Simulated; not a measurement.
# YbSe4: one candidate of a structure search, part 3 of 3

The task: take a trial cell of YbSe4 to zero force and stress.

DFT PBE, scalar-relativistic, plane waves, PAW.

**4. Changed: xc_grid 3, xc lda, mixing.algorithm broyden, mixing.beta 0.3, ecutwfc left out**

Contents of input.yaml:

```yaml
crystal:
  lattice:
    - [5.3333263243, 0.0, 0.0]
    - [0.0, 5.3333263243, 0.0]
    - [0.0, 0.0, 5.3333263243]
  atoms:
    - { symbol: Yb, position: [0.5, 0.5, 0.5] }
    - { symbol: Se, position: [0.0, 0.0, 0.0] }
    - { symbol: Se, position: [0.5, 0.5, 0.0] }
    - { symbol: Se, position: [0.5, 0.0, 0.5] }
    - { symbol: Se, position: [0.0, 0.5, 0.5] }
basis:
  xc_grid: 3
kpoints:
  mp_grid: { grid: [8, 8, 8] }
hamiltonian:
  xc: lda
scf:
  occupations: { method: gaussian, width: 0.1 }
  mixing: { algorithm: broyden, beta: 0.3 }
output:
  forces: true
  eigenvalues: true
  stress: true
```

On the command line:

```sh
dft run input.yaml --threads 1 --pin off --max-ram 2048MiB --backend cpu --events-out ev --progress --plain --runs-dir out
```

The log of the run, cut to the lines that bear on the results:

```text
Warning: RAYON_NUM_THREADS=1 ignored (pool sized by the plan → 1); use --threads N
[...]
Pseudopotentials: kind: paw
Pseudopotential: Yb, paw, valence charge 24, recommended cutoff 420 eV (normal), Yb.paw
Pseudopotential: Se, paw, valence charge 16, recommended cutoff 420 eV (normal), Se.paw
Functional definition: SPW92
[...]
Crystal: 5 atoms, lattice volume = 151.703 Å³
[...]
  atom   2  Se    -0.00000000    -0.00000000     0.00000000
  atom   3  Se    -0.00000000     0.00000000     0.00000000
  atom   4  Se    -0.00000000    -0.00000000     0.00000000
  atom   5  Se     0.00000000     0.00000000    -0.00000000
[...]
--- Stress (GPa, compression-positive) ---
       -4.014699      -0.000000      -0.000000
       -0.000000      -4.014699       0.000000
        0.000000       0.000000      -4.014699
  P = ⅓ Tr σ = -4.0147 GPa (-40.147 kbar)
--- Band table (eV; the first three rows and the last of 35) ---
[...]
```

It took 21 s on 1 thread of Intel Xeon Platinum 8488C (Sapphire Rapids), shared host; peak memory 0.54 GiB.

```
    run     ending   energy change  pressure (GPa)  gap (eV)  force (eV/Å)  cycles  time
 step 3  converged               -             0.0      0.00          0.00       -  77 s
variant  converged  not comparable            -4.0      0.00          0.00      17  21 s
```

Total energies don't compare across a change of functional; the pressure goes from 0.0 to -4.0 GPa. The numerical grids changed too.

**5. Relaxation repeated from the relaxed cell**

Contents of input.yaml:

```yaml
crystal:
  lattice:
    - [5.3333263243, 0.0, 0.0]
    - [0.0, 5.3333263243, 0.0]
    - [0.0, 0.0, 5.3333263243]
  atoms:
    - { symbol: Yb, position: [0.5, 0.5, 0.5] }
    - { symbol: Se, position: [0.0, 0.0, 0.0] }
    - { symbol: Se, position: [0.5, 0.5, 0.0] }
    - { symbol: Se, position: [0.5, 0.0, 0.5] }
    - { symbol: Se, position: [0.0, 0.5, 0.5] }
basis:
  ecutwfc: 420
kpoints:
  mp_grid: { grid: [8, 8, 8] }
hamiltonian:
  xc: pbe
scf:
  occupations: { method: gaussian, width: 0.1 }
output:
  forces: true
  stress: true
  eigenvalues: true
  write_density: true
  write_potential: true
  elf: true
  volumetric_format: npy
relax:
  adjacent_minimum: "off"
  f_tol: 0.01
  max_steps: 80
  cell: { stress_tol: 0.05 }
```

On the command line:

```sh
dft run input.yaml --threads 1 --pin off --max-ram 2048MiB --backend cpu --events-out ev --progress --plain --runs-dir out
```

The log of the run, cut to the lines that bear on the results:

```text
Warning: RAYON_NUM_THREADS=1 ignored (pool sized by the plan → 1); use --threads N
[...]
[... 4 set-up lines as earlier in the session ...]
[...]
Crystal: 5 atoms, lattice volume = 151.703 Å³
[...]
  cell:  # Å, volume = 151.7031 Å³
    - [5.3333263243, 0.0, 0.0]
    - [0.0, 5.3333263243, 0.0]
    - [0.0, 0.0, 5.3333263243]
  atoms:
    - { symbol: Yb, position: [0.49999999999999994, 0.49999999999999994, 0.49999999999999994] }
    - { symbol: Se, position: [0.0, 0.0, 0.0] }
    - { symbol: Se, position: [0.49999999999999994, 0.49999999999999994, 0.0] }
    - { symbol: Se, position: [0.49999999999999994, 0.0, 0.49999999999999994] }
    - { symbol: Se, position: [0.0, 0.49999999999999994, 0.49999999999999994] }
```

It took 52 s on 1 thread of Intel Xeon Platinum 8488C (Sapphire Rapids), shared host; peak memory 0.59 GiB.

Relaxation path:

```
step  E - E(step 1) (eV/cell)  largest force component (eV/Å)  pressure (GPa)  volume (Å³)
   1                   0.0000                          0.0000            0.01       151.70
   2                   0.0000                          0.0000            0.01       151.70
```

Step 1 is the start. Step 2 repeats the geometry before it on a plane-wave basis chosen anew for that cell, so its energy need not be comparable with the rows above.

|  | before | after | change |
| --- | --- | --- | --- |
| a (Å) | 5.333 | 5.333 | 0.0 % |
| b (Å) | 5.333 | 5.333 | 0.0 % |
| c (Å) | 5.333 | 5.333 | 0.0 % |
| volume (Å³/atom) | 30.34 | 30.34 | 0.0 % |
| shortest distance (Å) | 2.667 | 2.667 | 0.0 % |
| space group (0.01 Å) | Pm-3m | Pm-3m | same |

Forces and stress were held to the start's 48 operations: a distortion of lower symmetry was not tested.

Density in a lattice plane of the grid's cell (edges 5.33 and 5.33 Å, at 0.500 of the third edge), which holds Yb and Se.

Ten even steps from '0' (0.00 e/Å³) to '9' (37.81 e/Å³):
```
000000000013531000000000
000000000001110000000000
000000000000000000000000
000000000000000000000000
000000000000000000000000
000000000000000000000000
000000000000000000000000
100000000011211000000000
531000000025652000000013
962000000137973100000026
531000000025652000000013
100000000011211000000000
000000000000000000000000
000000000000000000000000
000000000000000000000000
000000000000000000000000
000000000000000000000000
000000000001110000000000
000000000013531000000000
000000000026962000000000
```
Columns run along the first of these edges and rows up along the second, over one cell in 24 and 20 even steps from the bottom left corner. Atoms in the plane (fractional): Yb at (0.50, 0.50), Se at (0.50, 0.00), Se at (0.00, 0.50).

ELF in the same plane.

Ten even steps from ' ' (0.01) to '@' (0.84):
```
        ..==**%%@@%%##==--==##%%@@%%**==..      
        ..--**%%@@@@@@%%%%%%@@@@@@%%**--..      
....      ..==##%%@@@@@@@@@@@@@@%%##==..      ..
------::....::==**##%%%%%%%%%%##**==::....::----
##****++--::....::--------------::....::--++****
%%%%%%%%**==..    ....::::::....    ..==**%%%%%%
%%@@@@@@%%**::  ..::++**##**++::..  ::**%%@@@@@@
**##@@@@@@##--..::**%%@@@@@@%%**::..--##@@@@@@##
--==##@@@@%%--::++%%@@@@%%@@@@%%++::--%%@@@@##==
..--**@@@@%%--::++%%@@%%##%%@@%%++::--%%@@@@**--
--==##@@@@%%--::++%%@@@@%%@@@@%%++::--%%@@@@##==
**##@@@@@@##--..::**%%@@@@@@%%**::..--##@@@@@@##
%%@@@@@@%%**::  ..::++**##**++::..  ::**%%@@@@@@
%%%%%%%%**==..    ....::::::....    ..==**%%%%%%
##****++--::....::--------------::....::--++****
------::....::==**##%%%%%%%%%%##**==::....::----
....      ..==##%%@@@@@@@@@@@@@@%%##==..      ..
        ..--**%%@@@@@@%%%%%%@@@@@@%%**--..      
        ..==**%%@@%%##==--==##%%@@%%**==..      
        ..==##%%@@%%++::..::++%%@@%%##==..      
```
Columns run along the first of these edges and rows up along the second, over one cell in 24 and 20 even steps from the bottom left corner. Atoms in the plane (fractional): Yb at (0.50, 0.50), Se at (0.50, 0.00), Se at (0.00, 0.50).

Both are smooth fields of the valence electrons: close to the nuclei they are not physical.

Maxima of ELF outside the ion cores: 0.84 in the shell around Se, 0.8 Å from Se.

**6. Outcome**

The summary covers parts 1 to 3. Changes of volume or cell count from the first structure of part 1.

| quantity | value |
| --- | --- |
| symmetry at the end (tolerance 0.05 Å) | space group Pm-3m (No. 221) |
| conventional cell | a = 5.333 Å, b = 5.333 Å, c = 5.333 Å, α = 90.00°, β = 90.00°, γ = 90.00° |
| volume | 30.34 Å³/atom |
| energy over the elements | +0.16 eV/atom |
| gap on the mesh | none (metal) |

In words: The space group Pm-3m (No. 221) is kept, and the volume per atom grows by 9.4 % from the first guess. The formation energy is positive, so the separate elements lie lower. No finished test with a distortion of lower symmetry is shown, so the end may be a saddle point. Spin-orbit coupling is left out for Yb. Where the f shell of Ce or Yb is open, it has no Hubbard U here, which places its levels poorly.
